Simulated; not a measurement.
# Mn2N3: a trial structure relaxed

The task: take a trial cell of Mn2N3 to zero force and stress.

Method: DFT PBE, scalar-relativistic, plane waves, PAW.

1 further run of the same task is left out (it didn't finish).

### Step 1. The structure to begin with

The structure is cubic, space group Pm-3m (No. 221). The conventional cell has a = 3.846 Å, b = 3.846 Å, c = 3.846 Å, α = 90.00°, β = 90.00°, γ = 90.00°. Mn (site symmetry m-3m) has 12 N at 2.72 Å in its first shell of neighbours. Mn (site symmetry m-3m) is surrounded by 6 N at 1.92 Å. N (site symmetry 4/mmm) is surrounded by 6 Mn at 1.92 to 2.72 Å.

Coordinates:

```cif
data_structure
_symmetry_space_group_name_H-M 'P 1'
_symmetry_Int_Tables_number 1
_cell_length_a 3.8459
_cell_length_b 3.8459
_cell_length_c 3.8459
_cell_angle_alpha 90.000
_cell_angle_beta 90.000
_cell_angle_gamma 90.000
_cell_volume 56.89
loop_
_atom_site_label
_atom_site_type_symbol
_atom_site_fract_x
_atom_site_fract_y
_atom_site_fract_z
_atom_site_occupancy
Mn1 Mn 0.50000 0.50000 0.50000 1
Mn2 Mn 0.00000 0.00000 0.00000 1
N1 N 0.50000 0.00000 0.00000 1
N2 N 0.00000 0.50000 0.00000 1
N3 N 0.00000 0.00000 0.50000 1
```

A structure generator made this guess: species swapped into a database cell of Tl2F3 (Pm-3m, No. 221), with Mn on the Tl sites and N on the F sites. Lengths come from tabulated atomic sizes and are only a guess.

### Step 2. The guess as it stands, on a coarse mesh

input.yaml reads:

```yaml
crystal:
  lattice:
    - [3.8459477, 0.0, 0.0]
    - [0.0, 3.8459477, 0.0]
    - [0.0, 0.0, 3.8459477]
  atoms:
    - { symbol: Mn, position: [0.5, 0.5, 0.5], spin: 4.0 }
    - { symbol: Mn, position: [0.0, 0.0, 0.0], spin: 4.0 }
    - { symbol: "N", position: [0.5, 0.0, 0.0] }
    - { symbol: "N", position: [0.0, 0.5, 0.0] }
    - { symbol: "N", position: [0.0, 0.0, 0.5] }
basis:
  ecutwfc: 420
kpoints:
  mp_grid: { grid: [4, 4, 4] }
hamiltonian:
  xc: pbe
scf:
  occupations: { method: gaussian, width: 0.1 }
  lower_state_search: "off"
output:
  forces: true
  stress: true
  eigenvalues: true
  populations: true
magnetization:
  spin_polarized: true
```

On the command line:

```sh
$ dft run input.yaml --threads 1 --pin off --max-ram 2560MiB --backend cpu --events-out ev --progress --plain --runs-dir out
```

Output:

```text
Warning: RAYON_NUM_THREADS=1 ignored (pool sized by the plan → 1); use --threads N
Engine: dft, aarch64-unknown-linux-gnu
Pseudopotentials: kind: paw
Pseudopotential: Mn, paw, valence charge 15, recommended cutoff 420 eV (normal), Mn.paw
Pseudopotential: N, paw, valence charge 5, recommended cutoff 420 eV (normal), N.paw
Functional definition: PBE
  parameter kappa = 0.804
  parameter beta = 0.06672455060314922
  exchange = pbe_x(kappa = kappa, mu = beta*pi^2/3)
  correlation = pbe_c(beta = beta)
Crystal: 5 atoms, lattice volume = 56.887 Å³
Basis set: ecut = 420 eV, 1141 PW (Γ), exchange–correlation on 54×54×54 points (8 copies of the dense FFT grid, shifted against one another)
Bands: 32, of which v1, the nominal top of the filled ones, is band 23 counted from 1 (22 counted from 0)
Symmetry: 48 space group operations
Space group: Pm-3m (ITA 221), of the structure as read, at distance tolerance 3.8e-5 Å
Magnetic group: BNS 221.92 (UNI 1594), of the structure as read, at distance tolerance 3.8e-5 Å
k-points: 10 of 64
Non-local potential: Mn, projectors of the file, l = 0: 3, l = 1: 2, l = 2: 3, l = 3: 1
Non-local potential: N, projectors of the file, l = 0: 2, l = 1: 2, l = 2: 1
PAW form: soft (Blöchl's): semilocal exchange-correlation on the pseudo side does not see the compensation charge
PAW one-centre angular grid: Mn, 590 points (default); XC on 64 Gauss nodes
PAW one-centre angular grid: N, 110 points (default); XC on 64 Gauss nodes
Initial density: superposition of atomic densities (chi_scale 0.1, normalization cell, long waves kept (reshape's long-wave potential 0.01 eV rms))
Starting moments: Σ|m| = 8 μB on 2 of 5 sites
Initial wavefunctions: pseudopotential atomic-orbital guess
Functional: x = pbe(κ = 0.804, μ = 0.2195149727645171), c = pbe(β = 0.06672455060314922)
SCF iter   1: F=—  HF=-8946.292213 eV  |F-HF|=—  |Δ(HF+E_count)|=         —  Δρ=1.67e-1 (↑1.09e-1 ↓1.67e-1)  dr2=3.68e1  dr2_m=2.27e0  M=4.537 μB ∫|m|=6.278 μB  β_m=0.30  ethr=3.10e-3  ⟨swp⟩=4.6  Hψ=2121  notcnv=0
preconditioner: auto → Kerker (q_TF=auto, 2.624 Å⁻¹)  [metal: Δε(μ)=0.048 eV  Ē_g=8.033 eV  σ=0.100 eV  W_gap=0.25  n_scr=18 (ndim 8)  ℏωp=26.5 eV  f_vac=0.000  D(μ)=7.09/eV (n_scr^D=92)]
spin=Collinear: Kerker preconditioning applied to the charge; magnetization (m = ρ↑ − ρ↓) channel mixes plain (no charge-response kernel on spin).
SCF iter   2: F=—  HF=-8945.839339 eV  |F-HF|=—  |Δ(HF+E_count)|=   4.53e-1  Δρ=1.18e-1 (↑1.18e-1 ↓8.98e-2)  dr2=2.11e1  dr2_m=1.53e0  M=5.295 μB ∫|m|=7.203 μB  β_m=0.30  ethr=3.10e-3  ⟨swp⟩=3.5  Hψ=1562  notcnv=0  defer=27
SCF iter   3: F=—  HF=-8944.414917 eV  |F-HF|=—  |Δ(HF+E_count)|=    1.42e0  Δρ=5.84e-2 (↑5.71e-2 ↓5.84e-2)  dr2=8.27e-1  dr2_m=1.56e0  M=5.383 μB ∫|m|=8.350 μB  β_m=0.30  ethr=3.10e-3  ⟨swp⟩=2.8  Hψ=1350  notcnv=0  defer=22
Mixer restart at iter 3: flushing history
spin-set hold released at iteration 3 (the charge has settled, or the pull on large starting moments outlasts its swing): the magnetisation degrees of freedom join the quasi-Newton model from the next iteration; the mixer history was flushed
SCF iter   4: F=—  HF=-8944.596278 eV  |F-HF|=—  |Δ(HF+E_count)|=   1.81e-1  Δρ=4.71e-2 (↑4.45e-2 ↓4.71e-2)  dr2=4.79e-1  dr2_m=1.01e0  M=5.217 μB ∫|m|=8.435 μB  β_m=0.65  ethr=1.84e-3  ⟨swp⟩=2.0  Hψ=906  notcnv=0  defer=25
SCF iter   5: F=—  HF=-8945.356981 eV  |F-HF|=—  |Δ(HF+E_count)|=   7.61e-1  Δρ=9.30e-2 (↑9.30e-2 ↓4.06e-2)  dr2=8.36e0  dr2_m=6.42e-1  M=5.005 μB ∫|m|=8.104 μB  β_m=0.19  ethr=1.06e-3  ⟨swp⟩=3.2  Hψ=1269  notcnv=0  defer=25  recentre
SCF iter   6: F=—  HF=-8944.841022 eV  |F-HF|=—  |Δ(HF+E_count)|=   5.16e-1  Δρ=3.86e-2 (↑1.95e-2 ↓3.86e-2)  dr2=8.11e-1  dr2_m=3.75e-1  M=4.979 μB ∫|m|=8.484 μB  β_m=0.34  ethr=1.06e-3  ⟨swp⟩=2.9  Hψ=1448  notcnv=0  defer=25
SCF iter   7: F=—  HF=-8944.917828 eV  |F-HF|=—  |Δ(HF+E_count)|=   7.68e-2  Δρ=9.79e-3 (↑9.79e-3 ↓8.49e-3)  dr2=4.54e-2  dr2_m=3.26e-2  M=4.642 μB ∫|m|=8.700 μB  β_m=0.41  ethr=1.06e-3  ⟨swp⟩=2.2  Hψ=1014  notcnv=0  defer=25
SCF iter   8: F=—  HF=-8944.926289 eV  |F-HF|=—  |Δ(HF+E_count)|=   8.46e-3  Δρ=6.80e-3 (↑6.80e-3 ↓4.02e-3)  dr2=5.50e-2  dr2_m=8.62e-3  M=4.689 μB ∫|m|=8.738 μB  β_m=0.71  ethr=1.01e-4  ⟨swp⟩=1.5  Hψ=785  notcnv=0  defer=25
SCF iter   9: F=—  HF=-8944.929140 eV  |F-HF|=—  |Δ(HF+E_count)|=   2.85e-3  Δρ=1.97e-3 (↑1.97e-3 ↓1.46e-3)  dr2=2.81e-3  dr2_m=5.94e-4  M=4.642 μB ∫|m|=8.830 μB  β_m=0.70  ethr=1.01e-4  ⟨swp⟩=2.1  Hψ=973  notcnv=0  defer=25
SCF iter  10: F=—  HF=-8944.929637 eV  |F-HF|=—  |Δ(HF+E_count)|=   4.97e-4  Δρ=1.34e-3 (↑9.64e-4 ↓1.34e-3)  dr2=2.15e-3  dr2_m=1.85e-4  M=4.636 μB ∫|m|=8.853 μB  β_m=0.85  ethr=6.23e-6  ⟨swp⟩=1.9  Hψ=882  notcnv=0  defer=25
SCF iter  11: F=—  HF=-8944.929681 eV  |F-HF|=—  |Δ(HF+E_count)|=   4.34e-5  Δρ=7.44e-4 (↑4.11e-4 ↓7.44e-4)  dr2=1.29e-4  dr2_m=1.57e-4  M=4.638 μB ∫|m|=8.859 μB  β_m=0.87  ethr=4.77e-6  ⟨swp⟩=1.1  Hψ=613  notcnv=0  defer=25
SCF iter  12: F=—  HF=-8944.929795 eV  |F-HF|=—  |Δ(HF+E_count)|=   1.14e-4  Δρ=5.39e-4 (↑5.39e-4 ↓1.07e-4)  dr2=1.88e-4  dr2_m=3.05e-5  M=4.638 μB ∫|m|=8.878 μB  β_m=0.93  ethr=2.87e-7  ⟨swp⟩=2.5  Hψ=1052  notcnv=0  defer=25
SCF iter  13: F=—  HF=-8944.929791 eV  |F-HF|=—  |Δ(HF+E_count)|=   4.29e-6  Δρ=1.16e-4 (↑5.62e-5 ↓1.16e-4)  dr2=1.56e-5  dr2_m=5.87e-7  M=4.636 μB ∫|m|=8.881 μB  β_m=0.89  ethr=2.87e-7  ⟨swp⟩=1.5  Hψ=697  notcnv=0  defer=25
SCF iter  14: F=—  HF=-8944.928928 eV  |F-HF|=—  |Δ(HF+E_count)|=   8.63e-4  Δρ=3.37e-5 (↑3.37e-5 ↓2.39e-5)  dr2=7.76e-7  dr2_m=1.09e-7  M=4.637 μB ∫|m|=8.883 μB  β_m=0.89  ethr=3.47e-8  ⟨swp⟩=2.1  Hψ=979  notcnv=0  defer=25
SCF iter  15: F=—  HF=-8944.928928 eV  |F-HF|=—  |Δ(HF+E_count)|=   8.03e-8  Δρ=1.74e-5 (↑1.74e-5 ↓7.69e-6)  dr2=2.07e-7  dr2_m=2.80e-8  M=4.637 μB ∫|m|=8.883 μB  β_m=0.94  ethr=1.72e-9  ⟨swp⟩=2.1  Hψ=798  notcnv=0  defer=25
SCF iter  16: F=—  HF=-8944.928928 eV  |F-HF|=—  |Δ(HF+E_count)|=   4.35e-8  Δρ=1.74e-5 (↑1.74e-5 ↓6.41e-6)  dr2=2.68e-7  dr2_m=2.50e-8  M=4.637 μB ∫|m|=8.883 μB  β_m=0.75  ethr=2.22e-10  ⟨swp⟩=7.7  Hψ=2298  notcnv=0
iter 17 met the thresholds in force, and the SCF goes on: an eigenvalue changes by 0.72 meV, over its tolerance of 0.50 meV (output.eigenvalues, Limitations)
SCF iter  17: F=-8944.928928 eV  HF=-8944.928928 eV  |F-HF|=1.42e-8  |Δ(HF+E_count)|=   2.25e-8  Δρ=3.54e-6 (↑3.54e-6 ↓2.11e-6)  dr2=1.64e-8  dr2_m=4.75e-10  M=4.637 μB ∫|m|=8.883 μB  β_m=0.74  ethr=2.22e-10  ⟨swp⟩=2.5  Hψ=1937  notcnv=0
SCF iter  18: F=-8944.928928 eV  HF=-8944.928928 eV  |F-HF|=1.13e-9  |Δ(HF+E_count)|=  3.66e-10  Δρ=9.27e-7 (↑9.27e-7 ↓8.17e-7)  dr2=1.54e-9  dr2_m=2.92e-11  M=4.637 μB ∫|m|=8.883 μB  ethr=3.65e-11  ⟨swp⟩=1.8  Hψ=1429  notcnv=0
SCF 1 converged in 18 iterations: F = -8944.928928 eV  dr2 = 1.54e-9
SCF converged after 18 iterations
an eigenvalue changed by more than its tolerance at an iteration that met the thresholds in force, so the SCF went on 1 time: the last check found none over its tolerance
Magnetization: 4.6365 μB (24.8183 up, 20.1817 down)
Absolute magnetization: 8.8831 μB (∫|ρ↑−ρ↓|, with the PAW one-centre terms)
Spin contamination: 1.6348 ħ² per cell (⟨S²⟩ above its minimum at these occupations)
Per-site moments (μB) at R_I (Å): [(4.366802270826628, 1.1217919757380075), (1.9063407863323893, 0.793226713125), (-0.5843664585803878, 0.793226713125), (-0.584366458580387, 0.793226713125), (-0.5843664585803875, 0.793226713125)]
Free energy (F): -8944.928928 eV
Harris-Foulkes:  -8944.928928 eV  (|F-HF|=1.13e-9)
Internal energy: -8944.917836 eV  (E = F + TS)
E sigma→0 (E₀):  -8944.923382 eV
Entropy (-TS):   -0.011092 eV (-2.218 meV/atom)
Fermi energy:    10.429412 eV
--- Per-component energies (eV) ---
  E_band       = -595.458211
  E_kinetic    = 971.621913
  E_local      = -4895.298797  (includes V_loc(G=0)·N_el)
  E_nonlocal   = 626.072637
  E_hartree    = 1930.896226
  E_xc         = -398.949738
  E_vxc        = -508.430507  (∫ρ·V_xc dr)
  E_paw        = -2979.990249  (= ΣΔE_a)
  E_vpaw       = -651.218662  (= ΣTr[D̂ρ^β])
  E_aug_tail   = 0.000246  (compensation charges beyond the density's cutoff)
  E_ewald      = -4199.270073
  E_smearing   = -0.011092  (= −TS)
  E_closure    = 0.000000  (closes the sum)
  Σ components = -8944.928928   (vs F -8944.928928, Δ=0.00e0)
--- Forces (eV/Å), atoms counted from 1 ---
  atom   1  Mn     0.00000000    -0.00000000     0.00000000
  atom   2  Mn    -0.00000000     0.00000000    -0.00000000
  atom   3  N      0.00000000    -0.00000000    -0.00000000
  atom   4  N      0.00000000    -0.00000000     0.00000000
  atom   5  N      0.00000000     0.00000000    -0.00000000
  max |Σ_I F_I| component: 5.55e-29 eV/Å
--- Stress (GPa, compression-positive) ---
      -14.889772       0.000000       0.000000
       -0.000000     -14.889772       0.000000
        0.000000       0.000000     -14.889772
  P = ⅓ Tr σ = -14.8898 GPa (-148.898 kbar)
--- Band table (eV; the first three rows and the last of 20) ---
  k-point 0 ↑: bands = ["-71.8103", "-71.0405", "-40.5348", "-40.5348", "-40.5348", "-39.7465", "-39.7465", "-39.7465", "-5.0287", "-2.3467", "-2.3467", "6.2685", "6.2685", "6.2685", "7.1506", "7.1506", "7.1506", "7.1732", "7.1732", "8.0384", "8.0384", "8.0384", "10.1281", "10.1281", "10.1281", "10.3757", "10.3757", "10.7181", "10.7181", "10.7181", "11.7924", "21.1139"]
  k-point 1 ↑: bands = ["-71.8102", "-71.0404", "-40.5357", "-40.5347", "-40.5347", "-39.7479", "-39.7464", "-39.7464", "-4.6575", "-2.5021", "-2.2920", "5.3530", "6.1283", "6.1283", "6.8126", "6.8239", "6.8239", "7.2381", "7.3179", "7.9536", "8.1874", "8.1874", "8.2958", "10.2491", "10.3838", "10.6171", "10.6171", "10.8464", "10.8464", "12.4547", "13.4884", "18.8265"]
  k-point 2 ↑: bands = ["-71.8102", "-71.0404", "-40.5367", "-40.5346", "-40.5346", "-39.7492", "-39.7463", "-39.7463", "-4.1126", "-2.8472", "-2.2357", "4.7923", "6.0922", "6.0922", "6.4302", "6.4302", "6.4884", "7.1552", "7.3549", "7.4543", "7.8396", "8.3912", "8.3912", "10.3438", "10.3879", "10.9757", "10.9757", "11.0205", "11.0205", "13.3778", "15.7317", "16.4079"]
  k-point 9 ↓: bands = ["-68.6015", "-67.0493", "-37.3760", "-37.3760", "-37.3760", "-35.8584", "-35.8584", "-35.8584", "-3.4518", "-3.4518", "-3.4518", "3.9106", "4.5733", "4.5733", "4.5733", "5.3848", "5.3848", "10.3470", "10.3470", "10.3470", "11.6522", "11.6522", "11.6522", "11.8382", "11.8382", "12.1839", "12.1839", "12.1839", "13.6401", "16.3213", "16.3213", "21.3860"]
--- Löwdin populations: 5 sites ---
  site symbol       q [e]    m [muB]
     0     Mn     13.7416     4.6179
     1     Mn     13.9815     2.1508
     2      N      5.6946    -0.7313
     3      N      5.6946    -0.7313
     4      N      5.6946    -0.7313
  spilling = 0.004294 (of n_electrons = 45.000000)
```

Wall time 4.9 s (1 thread of Arm Neoverse V1, shared host); peak memory 0.3 GiB.

Per atom:

| atom | moment in the atom's sphere (μB) | Löwdin electrons |
| --- | --- | --- |
| Mn1 | 4.37 | 13.74 |
| Mn2 | 1.91 | 13.98 |
| N3 | -0.58 | 5.69 |
| N4 | -0.58 | 5.69 |
| N5 | -0.58 | 5.69 |

The Löwdin counts miss 0.19 of the 45 electrons, which the atomic orbitals do not span, so they are no charges.

The probe gives pressure -14.9 GPa, largest force 0.00 eV/Å, gap on this mesh none (metal). A guess like this is first relaxed loosely on the coarse mesh.

[end of part 1 of 4]
